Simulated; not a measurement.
**CH₆ClNOSi: one molecule under many settings**

Aim: run CH₆ClNOSi under a spread of inputs, and see what each costs and gives.

Computed with an electronic-structure code, Gaussian basis. Level: the settings change from run to run.

**1. The molecule**

The structure was relaxed beforehand with PBE0-D4 in a triple-zeta def2 set.

SMILES `CO[SiH](N)Cl`, 11 atoms, charge 0, spin multiplicity 1.

Atoms are counted from 1 here; the program's logs count them from 0.

Bond lengths: C1–O2 1.411 Å, C1–H6 1.094 Å, C1–H7 1.096 Å, C1–H8 1.091 Å, O2–Si3 1.631 Å, Si3–N4 1.690 Å, Si3–Cl5 2.059 Å, Si3–H9 1.479 Å, N4–H10 1.007 Å, N4–H11 1.007 Å. Angles: O2–C1–H6 111.0°, O2–C1–H7 111.5°, O2–C1–H8 108.1°, H6–C1–H7 108.7°, H6–C1–H8 108.9°, H7–C1–H8 108.6°, C1–O2–Si3 124.2°, O2–Si3–N4 112.8°, O2–Si3–Cl5 107.7°, O2–Si3–H9 109.7°, N4–Si3–Cl5 107.9°, N4–Si3–H9 110.0°, Cl5–Si3–H9 108.5°, Si3–N4–H10 120.6°, Si3–N4–H11 121.3°, H10–N4–H11 112.2°.

**2. SVWN5/def2-TZVPP**

Set apart from the defaults: a point charge of 2.00 e beside it.

Input file in.yaml:

```yaml
crystal:
  periodic: [false, false, false]
  atoms:
    - {symbol: C, position_ang: [-1.201376, 1.472205, -0.166385]}
    - {symbol: O, position_ang: [-0.495651, 0.323170, -0.581228]}
    - {symbol: Si, position_ang: [0.460734, -0.566620, 0.395780]}
    - {symbol: N, position_ang: [1.212022, -1.847029, -0.411201]}
    - {symbol: Cl, position_ang: [1.933562, 0.671553, 1.129690]}
    - {symbol: H, position_ang: [-0.513816, 2.282844, 0.093643]}
    - {symbol: H, position_ang: [-1.839264, 1.261906, 0.699714]}
    - {symbol: H, position_ang: [-1.834462, 1.797906, -0.992775]}
    - {symbol: H, position_ang: [-0.330930, -1.080366, 1.534573]}
    - {symbol: H, position_ang: [0.700016, -2.685100, -0.632477]}
    - {symbol: H, position_ang: [1.974566, -1.687568, -1.048733]}
basis:
  gaussian: {orbitals: def2-TZVPP, point_charges: [{charge: 2.00, position_ang: [6.345, -0.627, 0.649]}]}
hamiltonian: {xc: {name: SVWN5}}
```

The run is started by

```
dft run in.yaml --threads 4 --pin off --events-out ev --progress --plain --max-ram 10444MiB
```

What it wrote:

```text
Functional definition: SVWN5
  name "SVWN5"
  cite "Dirac, Proc. Camb. Phil. Soc. 26, 376 (1930) doi:10.1017/S0305004100016108"
  cite "Slater, Phys. Rev. 81, 385 (1951) doi:10.1103/PhysRev.81.385"
  cite "Vosko, Wilk & Nusair, Can. J. Phys. 58, 1200 (1980) doi:10.1139/p80-159"
  exchange = slater_x
  correlation = vwn5_c
1422 factors; their error is unknown
mean field evaluation 1: about -24953.3413 eV, gradient 9.4e1 eV
mean field evaluation 2: about -24896.3785 eV, gradient 1.8e2 eV
mean field evaluation 4: about -24969.1618 eV, gradient 2.0e1 eV
mean field evaluation 8: about -24969.8286 eV, gradient 1.3e-1 eV
mean field evaluation 16: about -24969.7930 eV, gradient 3.6e-4 eV
mean field -24969.79295617 eV, -917.6229660059 hartree, gradient 4.9e-5 eV, S^2 0.000000; 0 other end points of the search recorded, 0 dependent functions left out
reference -24969.79299644 eV, -917.6229674855 hartree; 29, 29 occupied and 232, 232 virtual orbitals, 1422 factors
Total energy: -24969.79299644 eV, -917.6229674855 hartree
```

Run time: 1.4 s. Hardware: 4 threads of Arm Neoverse V1, shared host.

**3. revPBE/def2-TZVPD**

This run has charge -1, multiplicity 2, a grid of angular degree 47, D3(BJ) dispersion, relativity set to none.

Changes to in.yaml since step 2:

```diff
@@ -15,3 +15,6 @@
 basis:
-  gaussian: {orbitals: def2-TZVPP, point_charges: [{charge: 2.00, position_ang: [6.345, -0.627, 0.649]}]}
-hamiltonian: {xc: {name: SVWN5}}
+  gaussian: {orbitals: def2-TZVPD, final_grid: {core_spheres: 20, valence_spheres: 16, degree: 47}}
+total_charge: -1
+magnetization: {spin_polarized: true, initial_magnetization: 1}
+hamiltonian: {xc: {name: revPBE}, dispersion: d3bj, pseudopotentials: {relativity: none}}
+output: {forces: true}
```

Same command.

What it wrote, shortened:

```text
Functional definition: revPBE
  name "revPBE"
  cite "Zhang & Yang, Phys. Rev. Lett. 80, 890 (1998) doi:10.1103/PhysRevLett.80.890"
  cite "Perdew, Burke & Ernzerhof, Phys. Rev. Lett. 77, 3865 (1996) doi:10.1103/PhysRevLett.77.3865"
[...]
1398 factors; their error is unknown
[...]
mean field -25071.70380182 eV, -921.3681205058 hartree, gradient 6.9e-6 eV, S^2 0.750115; 9 other end points of the search recorded, 0 dependent functions left out
[...]
reference -25071.70386175 eV, -921.3681227081 hartree; 30, 29 occupied and 227, 228 virtual orbitals, 1398 factors
Total energy: -25072.30837968 eV, -921.3903383321 hartree
Atom 0 at    -1.201376     1.472205    -0.166385 Å, force    -0.051852     0.085536     0.059596 eV/Å
Atom 1 at    -0.495651     0.323170    -0.581228 Å, force    -0.364635     0.088066    -0.650209 eV/Å
Atom 2 at     0.460734    -0.566620     0.395780 Å, force     0.255588    -0.406848     0.209118 eV/Å
Atom 3 at     1.212022    -1.847029    -0.411201 Å, force     0.216905     0.047344     0.367061 eV/Å
Atom 4 at     1.933562     0.671553     1.129690 Å, force     0.343319     0.371109     0.293672 eV/Å
Atom 5 at    -0.513816     2.282844     0.093643 Å, force     0.205279     0.273027     0.107596 eV/Å
Atom 6 at    -1.839264     1.261906     0.699714 Å, force    -0.207069    -0.027341     0.276025 eV/Å
Atom 7 at    -1.834462     1.797906    -0.992775 Å, force    -0.224607     0.100392    -0.277038 eV/Å
Atom 8 at    -0.330930    -1.080366     1.534573 Å, force    -0.110646    -0.014101     0.165989 eV/Å
Atom 9 at     0.700016    -2.685100    -0.632477 Å, force    -0.435200    -0.629887    -0.213077 eV/Å
Atom 10 at     1.974566    -1.687568    -1.048733 Å, force     0.372918     0.112703    -0.338732 eV/Å
Dipole moment:    -0.804824     0.095730     0.036047 e Å
```

Wall time 35 s (4 threads of Arm Neoverse V1, shared host); peak memory 1.1 GiB.

Largest force 0.795 eV/Å, ⟨S²⟩ 0.750.

**4. B2PLYP/aug-cc-pVDZ**

Changes to in.yaml since step 3:

```diff
@@ -15,6 +15,4 @@
 basis:
-  gaussian: {orbitals: def2-TZVPD, final_grid: {core_spheres: 20, valence_spheres: 16, degree: 47}}
-total_charge: -1
-magnetization: {spin_polarized: true, initial_magnetization: 1}
-hamiltonian: {xc: {name: revPBE}, dispersion: d3bj, pseudopotentials: {relativity: none}}
+  gaussian: {orbitals: aug-cc-pVDZ}
+hamiltonian: {xc: {name: B2PLYP}}
 output: {forces: true}
```

The command is unchanged.

What it wrote, shortened:

```text
Functional definition: B2PLYP
  name "B2PLYP"
  cite "Grimme, J. Chem. Phys. 124, 034108 (2006) doi:10.1063/1.2148954"
  cite "Becke, Phys. Rev. A 38, 3098 (1988) doi:10.1103/PhysRevA.38.3098"
  cite "Lee, Yang & Parr, Phys. Rev. B 37, 785 (1988) doi:10.1103/PhysRevB.37.785"
[...]
1733 factors; integrals over basis functions are off by at most 6.8e-4 eV
[...]
mean field -25057.33303853 eV, -920.8400046957 hartree, gradient 8.6e-6 eV, S^2 0.000000; 0 other end points of the search recorded, 0 dependent functions left out
13 core orbitals not correlated: weight in the atoms' cores, before any rotation towards them, 1.000 or more for the frozen orbitals, at most 0.000 for the correlated occupied ones
reference -25057.33325665 eV, -920.8400127115 hartree; 16, 16 occupied and 148, 148 virtual orbitals, 1733 factors
second order -25.75750639 eV of doubles, -0.00000000 eV of singles
[...]
Atom 1 at    -0.495651     0.323170    -0.581228 Å, force    -0.597407     0.345659    -1.099920 eV/Å
Atom 2 at     0.460734    -0.566620     0.395780 Å, force    -0.049127    -0.516132     1.007657 eV/Å
Atom 3 at     1.212022    -1.847029    -0.411201 Å, force     0.384349    -0.565477    -0.230922 eV/Å
Atom 4 at     1.933562     0.671553     1.129690 Å, force     0.546116     0.444994     0.282094 eV/Å
Atom 5 at    -0.513816     2.282844     0.093643 Å, force     0.122584     0.149635     0.041867 eV/Å
Atom 6 at    -1.839264     1.261906     0.699714 Å, force    -0.119288    -0.044979     0.159108 eV/Å
Atom 7 at    -1.834462     1.797906    -0.992775 Å, force    -0.109182     0.050313    -0.143684 eV/Å
Atom 8 at    -0.330930    -1.080366     1.534573 Å, force    -0.040437    -0.025583     0.084264 eV/Å
Atom 9 at     0.700016    -2.685100    -0.632477 Å, force    -0.115737    -0.191947    -0.065639 eV/Å
Atom 10 at     1.974566    -1.687568    -1.048733 Å, force     0.171304     0.024160    -0.159231 eV/Å
Dipole moment:    -0.254873    -0.156510    -0.190084 e Å
```

Wall time 12 s (4 threads of Arm Neoverse V1, shared host); peak memory 0.68 GiB.

Largest force 1.299 eV/Å, dipole 1.70 D.

**5. wB97/6-31++G****

Set apart from the defaults: high accuracy.

Changes to in.yaml since step 4:

```diff
@@ -15,4 +15,5 @@
 basis:
-  gaussian: {orbitals: aug-cc-pVDZ}
-hamiltonian: {xc: {name: B2PLYP}}
+  gaussian: {orbitals: "6-31++G**"}
+hamiltonian: {xc: {name: wB97}}
+accuracy: high
 output: {forces: true}
```

Same command.

What it wrote, shortened:

```text
Functional definition: wB97
  name "wB97"
  cite "Chai & Head-Gordon, J. Chem. Phys. 128, 084106 (2008) doi:10.1063/1.2834918"
  cite "Becke, J. Chem. Phys. 107, 8554 (1997) doi:10.1063/1.475007"
[...]
  # The coefficients of nought are those of the uniform gas.
[...]
      + integral(e_c_pw_opposite_spin*poly(b97_u_opposite, 1, cos1, cos2, cos3, cos4))
2980 factors; integrals over basis functions are off by at most 3.7e-9 eV
798 factors; integrals over basis functions are off by at most 2.3e-9 eV
[...]
mean field -25073.68032299 eV, -921.4407563191 hartree, gradient 5.1e-8 eV, S^2 0.000000; 0 other end points of the search recorded, 0 dependent functions left out
[...]
reference -25073.68032061 eV, -921.4407562315 hartree; 29, 29 occupied and 110, 110 virtual orbitals, 2980 factors
Total energy: -25073.68032061 eV, -921.4407562315 hartree
[...]
Atom 1 at    -0.495651     0.323170    -0.581228 Å, force    -0.222186     0.138596    -0.497384 eV/Å
Atom 2 at     0.460734    -0.566620     0.395780 Å, force     0.100068    -0.216863     0.580396 eV/Å
Atom 3 at     1.212022    -1.847029    -0.411201 Å, force     0.152323    -0.182814    -0.088661 eV/Å
Atom 4 at     1.933562     0.671553     1.129690 Å, force     0.067013     0.083161     0.034054 eV/Å
Atom 5 at    -0.513816     2.282844     0.093643 Å, force     0.118069     0.100207     0.027563 eV/Å
Atom 6 at    -1.839264     1.261906     0.699714 Å, force    -0.076590    -0.060198     0.114540 eV/Å
Atom 7 at    -1.834462     1.797906    -0.992775 Å, force    -0.068223     0.035608    -0.093171 eV/Å
Atom 8 at    -0.330930    -1.080366     1.534573 Å, force    -0.000026     0.033370     0.023528 eV/Å
Atom 9 at     0.700016    -2.685100    -0.632477 Å, force    -0.070020    -0.153696    -0.029383 eV/Å
Atom 10 at     1.974566    -1.687568    -1.048733 Å, force     0.150614     0.005811    -0.112565 eV/Å
Dipole moment:    -0.309275    -0.167599    -0.194161 e Å
```

Wall time 20 s (4 threads of Arm Neoverse V1, shared host); peak memory 0.91 GiB.

Largest force 0.628 eV/Å, dipole 1.93 D.

**6. BHLYP/STO-3G**

This run has atoms shaken by 0.15 Å, relativity set to scalar.

Input file in.yaml:

```yaml
crystal:
  periodic: [false, false, false]
  atoms:
    - {symbol: C, position_ang: [-1.211491, 1.484174, -0.198550]}
    - {symbol: O, position_ang: [-0.481955, 0.158248, -0.505378]}
    - {symbol: Si, position_ang: [0.248362, -0.530725, 0.440103]}
    - {symbol: N, position_ang: [1.500524, -1.908870, -0.621995]}
    - {symbol: Cl, position_ang: [2.216329, 0.360267, 0.896159]}
    - {symbol: H, position_ang: [-0.378534, 2.273613, 0.267826]}
    - {symbol: H, position_ang: [-1.888302, 1.460647, 0.965538]}
    - {symbol: H, position_ang: [-1.727408, 1.723839, -1.077731]}
    - {symbol: H, position_ang: [-0.361473, -1.229584, 1.650044]}
    - {symbol: H, position_ang: [0.568409, -2.706886, -0.583340]}
    - {symbol: H, position_ang: [1.930218, -1.805410, -1.063639]}
basis:
  gaussian: {orbitals: STO-3G}
hamiltonian: {xc: {name: BHLYP}, pseudopotentials: {relativity: scalar}}
output: {forces: true}
```

The command is unchanged.

What it wrote, shortened:

```text
Functional definition: BHLYP
  name "BHLYP"
  cite "Becke, J. Chem. Phys. 98, 1372 (1993) doi:10.1063/1.464304"
  cite "Becke, Phys. Rev. A 38, 3098 (1988) doi:10.1103/PhysRevA.38.3098"
  cite "Lee, Yang & Parr, Phys. Rev. B 37, 785 (1988) doi:10.1103/PhysRevB.37.785"
[...]
490 factors; integrals over basis functions are off by at most 3.7e-5 eV
[...]
mean field -24808.62287309 eV, -911.7000746976 hartree, gradient 5.4e-5 eV, S^2 0.000000; 0 other end points of the search recorded, 0 dependent functions left out
[...]
reference -24808.62301909 eV, -911.7000800631 hartree; 29, 29 occupied and 10, 10 virtual orbitals, 490 factors
Total energy: -24808.62301909 eV, -911.7000800631 hartree
Relativity: scalar
Atom 0 at    -1.211491     1.484174    -0.198550 Å, force     3.571627    -1.255625     8.611933 eV/Å
Atom 1 at    -0.481955     0.158248    -0.505378 Å, force   -12.281268    13.122682   -10.673422 eV/Å
Atom 2 at     0.248362    -0.530725     0.440103 Å, force    17.120042   -13.867451    10.189615 eV/Å
Atom 3 at     1.500524    -1.908870    -0.621995 Å, force   -68.908499   -15.051801    65.503537 eV/Å
Atom 4 at     2.216329     0.360267     0.896159 Å, force    -1.568583     0.855235     0.797363 eV/Å
Atom 5 at    -0.378534     2.273613     0.267826 Å, force    -2.337739    -2.188122    -2.902364 eV/Å
Atom 6 at    -1.888302     1.460647     0.965538 Å, force     1.832757    -0.740241    -5.460710 eV/Å
Atom 7 at    -1.727408     1.723839    -1.077731 Å, force    -1.481315     1.234630    -1.704939 eV/Å
Atom 8 at    -0.361473    -1.229584     1.650044 Å, force     0.561862     1.153805    -1.537960 eV/Å
Atom 9 at     0.568409    -2.706886    -0.583340 Å, force     6.315182     2.940097    -1.988811 eV/Å
Atom 10 at     1.930218    -1.805410    -1.063639 Å, force    57.175932    13.796792   -60.834241 eV/Å
Dipole moment:    -1.336420     0.311773     0.028091 e Å
```

Wall time 0.65 s (4 threads of Arm Neoverse V1, shared host).

Largest force 96.258 eV/Å, dipole 6.59 D.

(Continued in part 2 of 2.)
